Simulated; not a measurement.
# C₂H₄B₂: a spread of methods and bases

Aim: run C₂H₄B₂ under a spread of inputs, and see what each costs and gives.

The runs use an electronic-structure code, Gaussian basis; the settings change from run to run.

## Step 1: The molecule

The geometry comes from an earlier relaxation with PBE0-D4 in a triple-zeta def2 set; it is a stationary point, not always the lowest conformer.

SMILES `BC1=CB1`, 8 atoms, charge 0, spin multiplicity 1.

Atoms are counted from 1 here; the program's logs count them from 0.

Bond lengths: B1–C2 1.457 Å, B1–H5 1.195 Å, B1–H6 1.195 Å, C2–C3 1.335 Å, C2–B4 1.557 Å, C3–B4 1.444 Å, C3–H7 1.078 Å, B4–H8 1.178 Å. Angles: C2–B1–H5 119.1°, C2–B1–H6 119.1°, H5–B1–H6 121.7°, B1–C2–C3 150.5°, B1–C2–B4 91.2°, C3–C2–B4 59.3°, C2–C3–B4 68.0°, C2–C3–H7 136.2°, B4–C3–H7 155.8°, C2–B4–C3 52.7°, C2–B4–H8 152.6°, C3–B4–H8 154.7°.

## Step 2: PBE-QIDH/ANO-RCC-VTZP

Options: relativity set to scalar, high accuracy.

The input, in.yaml:

```yaml
crystal:
  periodic: [false, false, false]
  atoms:
    - {symbol: B, position_ang: [-0.474757, 1.182965, -0.207844]}
    - {symbol: C, position_ang: [0.378019, 0.277180, 0.549828]}
    - {symbol: C, position_ang: [0.880681, -0.941767, 0.761406]}
    - {symbol: B, position_ang: [-0.024042, -0.917648, -0.364129]}
    - {symbol: H, position_ang: [-0.011328, 1.781327, -1.132634]}
    - {symbol: H, position_ang: [-1.606541, 1.343876, 0.140338]}
    - {symbol: H, position_ang: [1.563964, -1.390780, 1.463489]}
    - {symbol: H, position_ang: [-0.613796, -1.392253, -1.266254]}
basis:
  gaussian: {orbitals: ANO-RCC-VTZP}
hamiltonian: {xc: {name: PBE-QIDH}, pseudopotentials: {relativity: scalar}}
accuracy: high
output: {forces: true}
```

Started as:

```sh
$ dft run in.yaml --threads 2 --pin off --events-out ev --progress --plain --max-ram 4352MiB
```

What it wrote (excerpt; [...] marks lines left out):

```text
Functional definition: PBE-QIDH
  name "PBE-QIDH"
  cite "Brémond, Sancho-García, Pérez-Jiménez & Adamo, J. Chem. Phys. 141, 031101 (2014) doi:10.1063/1.4890314"
  cite "Perdew, Burke & Ernzerhof, Phys. Rev. Lett. 77, 3865 (1996) doi:10.1103/PhysRevLett.77.3865"
[...]
3313 factors; integrals over basis functions are off by at most 2.8e-9 eV
[...]
mean field -3481.50678289 eV, -127.9430144210 hartree, gradient 6.5e-8 eV, S^2 0.000000; 0 other end points of the search recorded, 0 dependent functions left out
4 core orbitals not correlated: weight in the atoms' cores, before any rotation towards them, 1.000 or more for the frozen orbitals, at most 0.000 for the correlated occupied ones
reference -3481.50678464 eV, -127.9430144854 hartree; 9, 9 occupied and 163, 163 virtual orbitals, 3313 factors
second order -15.77305194 eV of doubles, -0.00000000 eV of singles
[...]
Total energy: -3486.76446862 eV, -128.1362308079 hartree
Relativity: scalar
Atom 0 at    -0.474757     1.182965    -0.207844 Å, force    -0.119167     0.141667    -0.099654 eV/Å
Atom 1 at     0.378019     0.277180     0.549828 Å, force     0.057406    -0.107358     0.035252 eV/Å
Atom 2 at     0.880681    -0.941767     0.761406 Å, force     0.052812    -0.036858     0.052871 eV/Å
Atom 3 at    -0.024042    -0.917648    -0.364129 Å, force    -0.027958    -0.055866    -0.055094 eV/Å
Atom 4 at    -0.011328     1.781327    -1.132634 Å, force    -0.043658    -0.086625     0.114119 eV/Å
Atom 5 at    -1.606541     1.343876     0.140338 Å, force     0.141531    -0.035136    -0.033651 eV/Å
Atom 6 at     1.563964    -1.390780     1.463489 Å, force    -0.134216     0.110248    -0.129920 eV/Å
Atom 7 at    -0.613796    -1.392253    -1.266254 Å, force     0.073251     0.069929     0.116078 eV/Å
Dipole moment:     0.147978    -0.307374     0.079899 e Å
```

It took 2.3 min on 2 threads of AMD EPYC 7B13, shared host; peak memory 1.1 GiB.

Largest force 0.217 eV/Å, dipole 1.68 D.

## Step 3: B97/def2-TZVPP

This run has charge +1, multiplicity 2, restricted open-shell orbitals, finite nuclei.

Edit in.yaml of step 2 so:

```diff
@@ -12,5 +12,5 @@
 basis:
-  gaussian: {orbitals: ANO-RCC-VTZP}
-hamiltonian: {xc: {name: PBE-QIDH}, pseudopotentials: {relativity: scalar}}
-accuracy: high
-output: {forces: true}
+  gaussian: {orbitals: def2-TZVPP, nuclear_model: gaussian}
+total_charge: 1
+magnetization: {spin_polarized: false, initial_magnetization: 1}
+hamiltonian: {xc: {name: B97}}
```

Launched as before.

What it wrote (excerpt; [...] marks lines left out):

```text
Functional definition: B97
  name "B97"
  cite "Becke, J. Chem. Phys. 107, 8554 (1997) doi:10.1063/1.475007"
[...]
      + integral(e_c_pw_opposite_spin*poly(b97_u_opposite, cos0, cos1, cos2))
934 factors; their error is unknown
[...]
mean field -3479.61527245 eV, -127.8735026947 hartree, gradient 1.9e-5 eV, S^2 0.750000; 4 other end points of the search recorded, 0 dependent functions left out
reference -3479.61529994 eV, -127.8735037048 hartree; 13, 12 occupied and 167, 168 virtual orbitals, 934 factors
Total energy: -3479.61529994 eV, -127.8735037048 hartree
```

Run time: 10 s. Hardware: 2 threads of AMD EPYC 7B13, shared host; peak memory 0.55 GiB.

## Step 4: PBEsol/cc-pVDZ

This run has density fitting with cc-pVTZ-jkfit.

Edit in.yaml of step 3 so:

```diff
@@ -12,5 +12,4 @@
 basis:
-  gaussian: {orbitals: def2-TZVPP, nuclear_model: gaussian}
-total_charge: 1
-magnetization: {spin_polarized: false, initial_magnetization: 1}
-hamiltonian: {xc: {name: B97}}
+  gaussian: {orbitals: cc-pVDZ, fitting: {mean_field: cc-pVTZ-jkfit}}
+hamiltonian: {xc: {name: PBEsol}}
+output: {forces: true}
```

Same command.

What it wrote (excerpt; [...] marks lines left out):

```text
Functional definition: PBEsol
  name "PBEsol"
  cite "Perdew et al., Phys. Rev. Lett. 100, 136406 (2008) doi:10.1103/PhysRevLett.100.136406"
  cite "Perdew, Burke & Ernzerhof, Phys. Rev. Lett. 77, 3865 (1996) doi:10.1103/PhysRevLett.77.3865"
  parent pbesol
[...]
436 factors; integrals over basis functions are off by at most 3.4e-2 eV
[...]
mean field -3467.92702958 eV, -127.4439676918 hartree, gradient 1.7e-5 eV, S^2 0.000000; 0 other end points of the search recorded, 0 dependent functions left out
[...]
reference -3467.92706176 eV, -127.4439688743 hartree; 13, 13 occupied and 63, 63 virtual orbitals, 436 factors
Total energy: -3467.92706176 eV, -127.4439688743 hartree
Atom 0 at    -0.474757     1.182965    -0.207844 Å, force     0.111857    -0.241400     0.058022 eV/Å
Atom 1 at     0.378019     0.277180     0.549828 Å, force    -0.091630     1.064230     0.250664 eV/Å
Atom 2 at     0.880681    -0.941767     0.761406 Å, force     0.396815    -0.667407     0.267692 eV/Å
Atom 3 at    -0.024042    -0.917648    -0.364129 Å, force    -0.295572     0.013083    -0.366706 eV/Å
Atom 4 at    -0.011328     1.781327    -1.132634 Å, force     0.207823     0.281289    -0.411533 eV/Å
Atom 5 at    -1.606541     1.343876     0.140338 Å, force    -0.508656     0.085456     0.160284 eV/Å
Atom 6 at     1.563964    -1.390780     1.463489 Å, force     0.439973    -0.309893     0.445339 eV/Å
Atom 7 at    -0.613796    -1.392253    -1.266254 Å, force    -0.260610    -0.225359    -0.403762 eV/Å
Dipole moment:     0.153070    -0.291315     0.091800 e Å
```

It took 0.6 s on 2 threads of AMD EPYC 7B13, shared host.

Largest force 1.097 eV/Å, dipole 1.64 D.

## Step 5: wB97X-V/ANO-RCC-VTZP

Set apart from the defaults: charge +1, multiplicity 2, atoms shaken by 0.15 Å.

The input, in.yaml:

```yaml
crystal:
  periodic: [false, false, false]
  atoms:
    - {symbol: B, position_ang: [-0.653368, 1.335421, -0.160448]}
    - {symbol: C, position_ang: [0.624943, 0.487082, 0.340067]}
    - {symbol: C, position_ang: [1.052768, -0.884395, 1.079520]}
    - {symbol: B, position_ang: [-0.148180, -0.909312, -0.427854]}
    - {symbol: H, position_ang: [-0.041176, 1.884738, -1.144141]}
    - {symbol: H, position_ang: [-1.534599, 1.131336, -0.105635]}
    - {symbol: H, position_ang: [1.472139, -1.537516, 1.477910]}
    - {symbol: H, position_ang: [-0.728960, -1.276163, -1.292549]}
basis:
  gaussian: {orbitals: ANO-RCC-VTZP}
total_charge: 1
magnetization: {spin_polarized: true, initial_magnetization: 1}
hamiltonian: {xc: {name: wB97X-V}}
```

Launched as before.

What it wrote (excerpt; [...] marks lines left out):

```text
Functional definition: wB97X-V
  name "wB97X-V"
  cite "Mardirossian & Head-Gordon, Phys. Chem. Chem. Phys. 16, 9904 (2014) doi:10.1039/C3CP54374A"
  cite "Becke, J. Chem. Phys. 107, 8554 (1997) doi:10.1063/1.475007"
  cite "Vydrov & Van Voorhis, J. Chem. Phys. 133, 244103 (2010) doi:10.1063/1.3521275"
[...]
      + integral(e_c_pw_opposite_spin*poly(b97_u_opposite, cos0, cos1)) + vv10(b, c)
1186 factors; their error is unknown
316 factors; integrals over basis functions are off by at most 2.1e-5 eV
[...]
mean field -3474.33691908 eV, -127.6795267860 hartree, gradient 4.9e-5 eV, S^2 0.770741; 4 other end points of the search recorded, 0 dependent functions left out
reference -3474.33691723 eV, -127.6795267181 hartree; 13, 12 occupied and 163, 164 virtual orbitals, 1186 factors
Total energy: -3474.33691723 eV, -127.6795267181 hartree
Relativity: scalar
```

Run time: 30 s. Hardware: 2 threads of AMD EPYC 7B13, shared host; peak memory 0.8 GiB.

⟨S²⟩ 0.771.

## Step 6: B97M-V/def2-TZVPD

Set apart from the defaults: charge +1, multiplicity 2, restricted open-shell orbitals, atoms shaken by 0.03 Å, density fitting with cc-pVTZ-jkfit.

The input, in.yaml:

```yaml
crystal:
  periodic: [false, false, false]
  atoms:
    - {symbol: B, position_ang: [-0.487213, 1.143364, -0.222918]}
    - {symbol: C, position_ang: [0.409029, 0.241681, 0.570173]}
    - {symbol: C, position_ang: [0.870468, -0.932511, 0.775080]}
    - {symbol: B, position_ang: [-0.033372, -0.907648, -0.364886]}
    - {symbol: H, position_ang: [-0.013306, 1.769884, -1.133325]}
    - {symbol: H, position_ang: [-1.601152, 1.317405, 0.127894]}
    - {symbol: H, position_ang: [1.517775, -1.414783, 1.461665]}
    - {symbol: H, position_ang: [-0.643587, -1.432910, -1.236482]}
basis:
  gaussian: {orbitals: def2-TZVPD, fitting: {mean_field: cc-pVTZ-jkfit}}
total_charge: 1
magnetization: {spin_polarized: false, initial_magnetization: 1}
hamiltonian: {xc: {name: B97M-V}}
output: {forces: true}
```

Launched as before.

What it wrote (excerpt; [...] marks lines left out):

```text
Functional definition: B97M-V
  name "B97M-V"
  cite "Mardirossian & Head-Gordon, J. Chem. Phys. 142, 074111 (2015) doi:10.1063/1.4907719"
  cite "Becke, J. Chem. Phys. 107, 8554 (1997) doi:10.1063/1.475007"
  cite "Vydrov & Van Voorhis, J. Chem. Phys. 133, 244103 (2010) doi:10.1063/1.3521275"
  # Of w^i u^j: cxij and so on, Table III.
[...]
  gx(w, u) = cx00 + cx01*u + cx02*u^2 + (cx10 + cx11*u)*w
  gss(w, u) = css00 + css02*u^2 + css10*w + (css32*w^3 + css42*w^4)*u^2
  gos(w, u) = cos00 + cos01*u + cos03*u^3 + cos10*w + cos32*w^3*u^2
[...]
      + integral(e_c_pw_mod_opposite_spin*gos(b97_w_opposite, b97_u_opposite)) + vv10(b, c)
436 factors; integrals over basis functions are off by at most 3.4e-1 eV
[...]
mean field -3481.39611636 eV, -127.9389475012 hartree, gradient 2.8e-5 eV, S^2 0.750000; 5 other end points of the search recorded, 0 dependent functions left out
[...]
reference -3481.39617510 eV, -127.9389496598 hartree; 13, 12 occupied and 171, 172 virtual orbitals, 436 factors
Total energy: -3481.39617510 eV, -127.9389496598 hartree
Atom 0 at    -0.487213     1.143364    -0.222918 Å, force    -0.503884     1.971026    -0.798604 eV/Å
Atom 1 at     0.409029     0.241681     0.570173 Å, force    -0.027031     0.188517     0.068607 eV/Å
Atom 2 at     0.870468    -0.932511     0.775080 Å, force     1.163161     0.678368     1.672728 eV/Å
Atom 3 at    -0.033372    -0.907648    -0.364886 Å, force    -1.053945    -1.853132    -1.681233 eV/Å
Atom 4 at    -0.013306     1.769884    -1.133325 Å, force    -0.114642    -0.350321     0.340937 eV/Å
Atom 5 at    -1.601152     1.317405     0.127894 Å, force    -0.021591    -0.172540     0.040716 eV/Å
Atom 6 at     1.517775    -1.414783     1.461665 Å, force     0.396256    -0.963134     0.120087 eV/Å
Atom 7 at    -0.643587    -1.432910    -1.236482 Å, force     0.161676     0.501217     0.236763 eV/Å
Dipole moment:     0.112967    -0.300606     0.044911 e Å
```

Wall time 17 s (2 threads of AMD EPYC 7B13, shared host); peak memory 0.5 GiB.

Largest force 2.715 eV/Å.

(Part 1 of 2 ends here.)
